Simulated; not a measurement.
# HfO2: random displacements, part 2 of 2

Aim: for HfO2, compute energies and forces of randomly disturbed cells.

DFT PBE, scalar-relativistic, plane waves, PAW. The steps go on from the part before.

## 9. At rms move = 0.043 Å

Input file input.yaml:

```yaml
crystal:
  lattice:
    - [3.55801933, 0.0, 0.0]
    - [0.0, 3.55801933, 0.0]
    - [0.0, 0.0, 5.17186121]
  atoms:
    - { symbol: Hf, position: [0.5043427781, 0.5011425978, 0.4978848564] }
    - { symbol: Hf, position: [-0.0034901463, 0.0058078058, 0.0033997573] }
    - { symbol: O, position: [-0.007051371, 0.5020468635, 0.7067568636] }
    - { symbol: O, position: [0.5089962808, -0.0062069604, 0.7933145671] }
    - { symbol: O, position: [0.5055775359, -0.0059453534, 0.3056362257] }
    - { symbol: O, position: [-0.0083750776, 0.5031550467, 0.1930077298] }
basis:
  ecutwfc: 420
kpoints:
  mp_grid: { grid: [6, 6, 6] }
hamiltonian:
  xc: pbe
scf:
  occupations: { method: gaussian, width: 0.05 }
output:
  forces: true
  stress: true
  eigenvalues: true
  write_density: true
  write_potential: true
  elf: true
  volumetric_format: npy
```

On the command line:

```console
dft run input.yaml --threads 2 --pin off --max-ram 5120MiB --backend cpu --events-out ev --progress --plain --runs-dir out
```

The log of the run:

```text
[... 32 lines left out ...]
SCF 1 converged in 7 iterations: F = -33722.849139 eV  dr2 = 9.86e-8
SCF converged after 7 iterations
Free energy (F): -33722.849139 eV
Harris-Foulkes:  -33722.849139 eV  (|F-HF|=1.12e-7)
Internal energy: -33722.849139 eV  (E = F + TS)
E sigma→0 (E₀):  -33722.849139 eV
Fermi energy:    17.694041 eV
--- Per-component energies (eV) ---
  E_band       = 100.510807
  E_kinetic    = 1549.041826
  E_local      = -11580.753467  (includes V_loc(G=0)·N_el)
  E_nonlocal   = -2293.344704
  E_hartree    = 5315.419280
  E_xc         = -897.010841
  E_vxc        = -911.581826  (∫ρ·V_xc dr)
  E_paw        = -14487.440600  (= ΣΔE_a)
  E_vpaw       = 2706.319675  (= ΣTr[D̂ρ^β])
  E_aug_tail   = 0.010042  (compensation charges beyond the density's cutoff)
  E_ewald      = -11328.770674
  E_smearing   = -0.000000  (= −TS)
  E_closure    = 0.000000  (closes the sum)
  Σ components = -33722.849139   (vs F -33722.849139, Δ=0.00e0)
--- Forces (eV/Å), atoms counted from 1 ---
  atom   1  Hf    -0.25414814    -0.24718801     1.03679713
  atom   2  Hf     0.29832441    -0.19748990    -1.12755991
  atom   3  O      0.78506046    -0.20779291    -0.73037948
  atom   4  O     -0.82863327     0.20309842     0.69028392
  atom   5  O     -0.22812609     0.58358490    -0.80776284
  atom   6  O      0.22752774    -0.13418555     0.93865006
  max |Σ_I F_I| component: 2.89e-5 eV/Å
--- Stress (GPa, compression-positive) ---
        6.216671      -0.132548       1.611727
       -0.132548      14.749507      -0.092581
        1.611729      -0.092582       8.542935
  P = ⅓ Tr σ = 9.8364 GPa (98.364 kbar)
--- Band table (eV; the first three rows and the last of 112) ---
  k-point 0: bands = ["-44.9405", "-44.9185", "-14.0201", "-13.6533", "-13.6352", "-13.5721", "-13.5361", "-13.5180", "-2.9034", "-1.3135", "-0.8939", "-0.3351", "5.1883", "5.1899", "5.1965", "5.2028", "5.2109", "5.2222", "5.2244", "5.2326", "5.2353", "5.2502", "5.2544", "5.2633", "5.2677", "5.4282", "9.8150", "10.4176", "10.5322", "10.7117", "12.4990", "12.6413", "13.7049", "14.1865", "14.6452", "14.9443", "15.1017", "15.3838", "19.9433", "19.9997", "21.1522", "21.4512", "21.6544", "22.7727", "24.1621", "24.4908"]
  k-point 1: bands = ["-44.9396", "-44.9194", "-13.9927", "-13.6465", "-13.6291", "-13.6020", "-13.5438", "-13.5263", "-2.7886", "-1.2892", "-1.0279", "-0.3849", "5.1894", "5.1907", "5.1961", "5.2049", "5.2111", "5.2258", "5.2300", "5.2309", "5.2352", "5.2487", "5.2529", "5.2592", "5.2619", "5.4079", "10.0673", "10.5981", "10.6966", "10.7887", "12.2654", "12.3311", "13.9630", "14.1780", "14.3691", "14.6916", "14.9686", "15.3990", "20.0788", "20.0943", "21.1487", "21.3321", "22.0355", "23.1960", "24.2032", "24.5355"]
  k-point 2: bands = ["-44.9375", "-44.9214", "-13.9163", "-13.6935", "-13.6240", "-13.6058", "-13.5644", "-13.5474", "-2.4714", "-1.5024", "-1.0850", "-0.5197", "5.1921", "5.1928", "5.1987", "5.2097", "5.2110", "5.2264", "5.2295", "5.2298", "5.2353", "5.2454", "5.2493", "5.2581", "5.2665", "5.3600", "10.7541", "10.8259", "11.0245", "11.4229", "11.8012", "11.8220", "13.1067", "13.6926", "14.3165", "14.6792", "15.0072", "15.4295", "20.3077", "20.4770", "21.0286", "21.1270", "22.8599", "24.0823", "24.3802", "24.6777"]
  k-point 111: bands = ["-44.9250", "-44.9115", "-13.9191", "-13.9157", "-13.8524", "-13.8378", "-13.6825", "-13.6721", "-1.0199", "-1.0059", "-0.7920", "-0.7832", "5.1802", "5.1895", "5.1951", "5.2008", "5.2072", "5.2090", "5.2102", "5.2144", "5.2192", "5.2217", "5.2531", "5.2553", "5.2671", "5.2681", "10.5946", "10.6071", "10.8313", "10.8381", "13.0848", "13.0952", "13.4787", "13.5169", "13.7974", "13.8370", "15.3231", "15.3347", "21.2293", "21.2422", "21.4547", "21.4755", "22.6532", "22.6942", "22.8078", "22.8161"]
```

Run time: 23 s. Hardware: 2 threads of Arm Neoverse V1, shared host; peak memory 0.49 GiB.

Density in a lattice plane of the grid's cell (edges 3.56 and 5.17 Å, at 0.006 of the third edge), which holds Hf and O.

Ten even steps from '0' (0.02 e/Å³) to '9' (34.87 e/Å³):
```
7521000000000135
3210000000000012
0000000111000000
0000000121100000
0000000111000000
0000000000000000
0000000000000000
0000000000000000
0000000000000000
0000000000000000
0000000000000000
0000000000000000
0000000111000000
0000000121100000
0000000111000000
0000000000000000
0000000000000000
3210000000000012
7631000000000136
9741000000000148
```
Columns run along the first of these edges and rows up along the second, over one cell in 16 and 20 even steps from the bottom left corner. Atoms in the plane (fractional): Hf at (1.00, 0.00), O at (0.51, 0.79), O at (0.51, 0.31).

ELF in the same plane.

Values, 12 rows by 8 columns:
```
0.84 0.73 0.25 0.69 0.79 0.71 0.27 0.74
0.43 0.23 0.41 0.80 0.45 0.78 0.48 0.23
0.03 0.07 0.55 0.80 0.51 0.78 0.62 0.09
0.02 0.05 0.34 0.72 0.81 0.75 0.40 0.06
0.02 0.02 0.07 0.16 0.22 0.18 0.08 0.03
0.01 0.03 0.12 0.27 0.33 0.27 0.13 0.03
0.02 0.10 0.52 0.78 0.80 0.79 0.55 0.12
0.02 0.13 0.66 0.77 0.38 0.75 0.69 0.16
0.04 0.07 0.54 0.81 0.58 0.80 0.58 0.08
0.50 0.32 0.17 0.66 0.79 0.68 0.19 0.32
0.84 0.81 0.29 0.12 0.19 0.12 0.30 0.81
0.75 0.83 0.38 0.16 0.30 0.17 0.40 0.84
```
Columns run along the first of these edges and rows up along the second, over one cell in 8 and 12 even steps from the bottom left corner. Atoms in the plane (fractional): Hf at (1.00, 0.00), O at (0.51, 0.79), O at (0.51, 0.31).

Both are smooth fields of the valence electrons: close to the nuclei they are not physical.

The highest ELF values outside the cores: 0.84 in the shell around O, 0.6 Å from O.

## 10. Point rms move = 0.195 Å

Input file input.yaml:

```yaml
crystal:
  lattice:
    - [3.55801933, 0.0, 0.0]
    - [0.0, 3.55801933, 0.0]
    - [0.0, 0.0, 5.17186121]
  atoms:
    - { symbol: Hf, position: [0.4686334098, 0.4792747159, 0.5012989288] }
    - { symbol: Hf, position: [-0.067105088, -0.0039601498, 0.0030659009] }
    - { symbol: O, position: [-0.000589347, 0.5072753495, 0.6562725257] }
    - { symbol: O, position: [0.5021358178, 0.0088875847, 0.8106392385] }
    - { symbol: O, position: [0.516437111, 0.0101419092, 0.3061158685] }
    - { symbol: O, position: [0.0804880964, 0.4983805905, 0.2226075376] }
basis:
  ecutwfc: 420
kpoints:
  mp_grid: { grid: [6, 6, 6] }
hamiltonian:
  xc: pbe
scf:
  occupations: { method: gaussian, width: 0.05 }
output:
  forces: true
  stress: true
  eigenvalues: true
```

On the command line:

```console
dft run input.yaml --threads 2 --pin off --max-ram 5120MiB --backend cpu --events-out ev --progress --plain --runs-dir out
```

The log of the run, shortened:

```text
Warning: RAYON_NUM_THREADS=2 ignored (pool sized by the plan → 2); use --threads N
[...]
Pseudopotentials: kind: paw
Pseudopotential: Hf, paw, valence charge 26, recommended cutoff 420 eV (normal), Hf.paw
Pseudopotential: O, paw, valence charge 6, recommended cutoff 420 eV (normal), O.paw
Functional definition: PBE
[...]
Crystal: 6 atoms, lattice volume = 65.473 Å³
Basis set: ecut = 420 eV, 1277 PW (Γ), exchange–correlation on 48×48×72 points (8 copies of the dense FFT grid, shifted against one another)
Bands: 46, of which v1, the nominal top of the filled ones, is band 38 counted from 1 (37 counted from 0)
Symmetry: 1 space group operations
Space group: P1 (ITA 1), of the structure as read, at distance tolerance 4.0e-5 Å
k-points: 112 of 216 (time reversal used)
[...]
SCF iter   1: F=—  HF=-33721.136568 eV  |F-HF|=—  |Δ(HF+E_count)|=         —  Δρ=4.12e-3  dr2=5.15e-3  ethr=1.77e-3  ⟨swp⟩=5.8  Hψ=16797  notcnv=0  defer=62
[...]
SCF iter   8: F=-33721.138609 eV  HF=-33721.138609 eV  |F-HF|=3.99e-8  |Δ(HF+E_count)|=   3.04e-7  Δρ=1.36e-5  dr2=8.35e-8  ethr=1.32e-10  ⟨swp⟩=7.5  Hψ=22249  notcnv=0
[...]
SCF converged after 8 iterations
Free energy (F): -33721.138609 eV
[...]
E sigma→0 (E₀):  -33721.138609 eV
Fermi energy:    17.575293 eV
[...]
--- Forces (eV/Å), atoms counted from 1 ---
  atom   1  Hf     3.10645393     1.19989405    -0.57544052
  atom   2  Hf     4.76361586    -0.04228100     2.99316045
  atom   3  O     -2.65245865     0.25519771     5.03205327
  atom   4  O     -3.67942361     0.10817931    -1.75081570
  atom   5  O      1.56250345    -1.80056038    -0.46290032
  atom   6  O     -3.10054269     0.27960768    -5.23611520
[...]
--- Stress (GPa, compression-positive) ---
       39.196701      -1.616871       6.958317
       -1.616870       9.591849       3.359812
        6.958317       3.359813      24.284159
  P = ⅓ Tr σ = 24.3576 GPa (243.576 kbar)
--- Band table (eV; the first three rows and the last of 112) ---
[...]
```

Run time: 17 s. Hardware: 2 threads of Arm Neoverse V1, shared host; peak memory 0.48 GiB.

## 11. Point rms move = 0.493 Å

Input file input.yaml:

```yaml
crystal:
  lattice:
    - [3.55801933, 0.0, 0.0]
    - [0.0, 3.55801933, 0.0]
    - [0.0, 0.0, 5.17186121]
  atoms:
    - { symbol: Hf, position: [0.4101418212, 0.5879116028, 0.5740686569] }
    - { symbol: Hf, position: [0.0995285613, -0.1788573701, 0.0633987701] }
    - { symbol: O, position: [-0.0111409152, 0.4880086356, 0.7241883857] }
    - { symbol: O, position: [0.4579115799, 0.0691061485, 0.761009019] }
    - { symbol: O, position: [0.5828555349, 0.0084001549, 0.2339828712] }
    - { symbol: O, position: [-0.0392965821, 0.5254308283, 0.1433522971] }
basis:
  ecutwfc: 420
kpoints:
  mp_grid: { grid: [6, 6, 6] }
hamiltonian:
  xc: pbe
scf:
  occupations: { method: gaussian, width: 0.05 }
output:
  forces: true
  stress: true
  eigenvalues: true
```

On the command line:

```console
dft run input.yaml --threads 2 --pin off --max-ram 5120MiB --backend cpu --events-out ev --progress --plain --runs-dir out
```

The log of the run, shortened:

```text
Warning: RAYON_NUM_THREADS=2 ignored (pool sized by the plan → 2); use --threads N
[...]
Pseudopotentials: kind: paw
Pseudopotential: Hf, paw, valence charge 26, recommended cutoff 420 eV (normal), Hf.paw
Pseudopotential: O, paw, valence charge 6, recommended cutoff 420 eV (normal), O.paw
Functional definition: PBE
[...]
Crystal: 6 atoms, lattice volume = 65.473 Å³
Basis set: ecut = 420 eV, 1277 PW (Γ), exchange–correlation on 48×48×72 points (8 copies of the dense FFT grid, shifted against one another)
Bands: 46, of which v1, the nominal top of the filled ones, is band 38 counted from 1 (37 counted from 0)
Symmetry: 1 space group operations
Space group: P1 (ITA 1), of the structure as read, at distance tolerance 4.0e-5 Å
k-points: 112 of 216 (time reversal used)
[...]
SCF iter   1: F=—  HF=-33698.012321 eV  |F-HF|=—  |Δ(HF+E_count)|=         —  Δρ=6.76e-2  dr2=4.10e0  ethr=1.77e-3  ⟨swp⟩=4.7  Hψ=21306  notcnv=0  defer=10
[...]
SCF iter  12: F=-33696.711617 eV  HF=-33696.711617 eV  |F-HF|=1.15e-8  |Δ(HF+E_count)|=   5.91e-8  Δρ=7.45e-6  dr2=3.73e-8  ethr=1.32e-10  ⟨swp⟩=9.0  Hψ=22726  notcnv=0
[...]
SCF converged after 12 iterations
Free energy (F): -33696.711617 eV
[...]
E sigma→0 (E₀):  -33696.711617 eV
Fermi energy:    17.470001 eV
[...]
--- Forces (eV/Å), atoms counted from 1 ---
  atom   1  Hf     9.24785783     0.32103228    -4.04847168
  atom   2  Hf    37.14021577    93.14903212   -35.42394587
  atom   3  O     -7.71987548     0.49031440     0.26029559
  atom   4  O      1.63764340    -2.11588864    -1.56132566
  atom   5  O     -1.28566448    -0.51405729     3.64070364
  atom   6  O    -39.02029942   -91.33058602    37.13282024
[...]
--- Stress (GPa, compression-positive) ---
      102.054494     108.682689     -56.516064
      108.682691     249.894378     -91.621986
      -56.516066     -91.621987      85.690528
  P = ⅓ Tr σ = 145.8798 GPa (1458.798 kbar)
--- Band table (eV; the first three rows and the last of 112) ---
[...]
```

It took 25 s on 2 threads of Arm Neoverse V1, shared host; peak memory 0.48 GiB.

## 12. The scan collected

All points in order; energies are free energies above the reference cell:

```
rms move (Å)  ΔE (meV/atom)  largest force (eV/Å)  shortest distance (Å)  pressure (GPa)  gap on the mesh (eV)
       0.000            0.0                  0.14                   2.05            10.0                  4.77
       0.043           18.3                  1.18                   2.02             9.8                  4.50
       0.068           84.3                  1.49                   1.98            26.6                  4.90
       0.080           46.1                  2.10                   1.96             6.8                  4.82
       0.182          253.7                  6.50                   1.89            20.1                  3.66
       0.195          303.4                  6.09                   1.83            24.4                  4.05
       0.329          913.1                 12.04                   1.71            42.6                  2.25
       0.410         2394.0                 24.90                   1.67            97.5                  0.62
       0.493         4374.5                106.35                   1.23           145.9                  1.65
```

## 13. Summary of results

What follows sums up all 2 parts.

```
      quantity                                      value
costliest cell  4374.5 meV/atom at an rms move of 0.493 Å
```

The cost runs from 18.3 to 4374.5 meV/atom. Energy over the square of the rms move lies between 7.2 and 18.1 eV/Å² per atom; a harmonic solid under isotropic random moves would keep it roughly constant, while strain and close contacts change it. The gap on the mesh stays between 0.62 and 4.90 eV. Spin-orbit coupling is left out, which matters for the bands of Hf. Where forces pass 15 eV/Å atoms stand far too close, the PAW spheres overlap strongly and those numbers are rough.
